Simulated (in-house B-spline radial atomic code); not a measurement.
# Sm: ionisation energy by several methods

Aim: the ionisation energy of Sm by several methods, each as the difference of two self-consistent energies (Sm and the next ion, [Xe] 4f6 6s1).

The numbers are computed with in-house B-spline radial atomic code version 1 (Dirac-Coulomb, several functionals; spherical all-electron atom at the radial basis limit), except any that are marked as measured or tabulated.

### 1 Starting point

| Item | Value |
| --- | --- |
| element | samarium (Z = 62) |
| charge | 0 |
| electrons | 62 |
| configuration | [Xe] 4f6 6s2 |
| nucleus | Fermi, rms radius 5.082 fm |

The outer shells:

[Xe] 4f6 6s2
```
[Xe] core
4f [↑ ][↑ ][↑ ][↑ ][↑ ][↑ ][  ]
6s [↑↓]
```

The boxes only draw the filling; these runs are spin-restricted and spherical.

### 2 relativistic LDA

Settings, as recorded:

```ini
Z = 62
electrons = 62.0
configuration = [Xe] 4f6 6s2
hamiltonian = dirac
method = lda_x_rel,vwn
spin_polarised = False
nucleus = fermi
rms_radius = 5.0819
mass_number = 152
atomic_mass = 151.919738646
speed_of_light = 137.035999084
```

### 3 AM05, a GGA

Settings: those of step 2 with these lines changed.

```diff
@@ -4,3 +4,3 @@
 hamiltonian = dirac
-method = lda_x_rel,vwn
+method = am05
 spin_polarised = False
```

### 4 BLYP, a GGA

Settings: those of step 3 with these lines changed.

```diff
@@ -4,3 +4,3 @@
 hamiltonian = dirac
-method = am05
+method = b88,lyp
 spin_polarised = False
```

### 5 RPBE, a GGA

Settings: those of step 4 with these lines changed.

```diff
@@ -4,3 +4,3 @@
 hamiltonian = dirac
-method = b88,lyp
+method = rpbe,pbe
 spin_polarised = False
```

### 6 PBE, a GGA

Settings: those of step 5 with these lines changed.

```diff
@@ -4,3 +4,3 @@
 hamiltonian = dirac
-method = rpbe,pbe
+method = pbe,pbe
 spin_polarised = False
```

### 7 BP86, a GGA

Settings: those of step 6 with these lines changed.

```diff
@@ -4,3 +4,3 @@
 hamiltonian = dirac
-method = pbe,pbe
+method = b88,p86
 spin_polarised = False
```

Before running: The tabulated ionisation energy is 5.64372 ± 2.1e-05 eV (measured; NIST Atomic Spectra Database). What does each method give, and which comes nearest?

As calculated:

| method | rung | total energy (hartree) | ΔSCF (eV) | −ε highest (eV) | ΔSCF less tabulated (eV) |
| --- | --- | --- | --- | --- | --- |
| relativistic LDA | LDA | -10409.5017 | 6.131 | 2.548 (4f7/2) | +0.488 |
| AM05 | GGA | -10426.8704 | 5.902 | 2.288 (4f7/2) | +0.259 |
| BLYP | GGA | -10434.6172 | 5.889 | 2.006 (4f7/2) | +0.245 |
| RPBE | GGA | -10434.2172 | 5.850 | 2.217 (4f7/2) | +0.206 |
| PBE | GGA | -10433.8184 | 5.948 | 2.234 (4f7/2) | +0.304 |
| BP86 | GGA | -10435.3570 | 6.118 | 2.345 (4f7/2) | +0.474 |

Tables give 5.64372 ± 2.1e-05 eV (measured; NIST Atomic Spectra Database) for the ionisation energy. RPBE misses by +0.206 eV, the least, and relativistic LDA by +0.488 eV (8.6 %), the most. PBE is off by +0.304 eV. Open shells are averaged (over orientations, and over spins where the run is restricted), while tables refer to the lowest levels. ΔSCF removes a 6s electron, which is never the highest level here, so the two columns refer to different electrons.

**Sources of the measured values.**

NIST Atomic Spectra Database reports: ionisation energy of Sm 5.64372 eV.

Cost: 6 timed runs behind this took 3.1 to 3.2 s of wall time each (median 3.1 s), on one thread (processor not recorded).
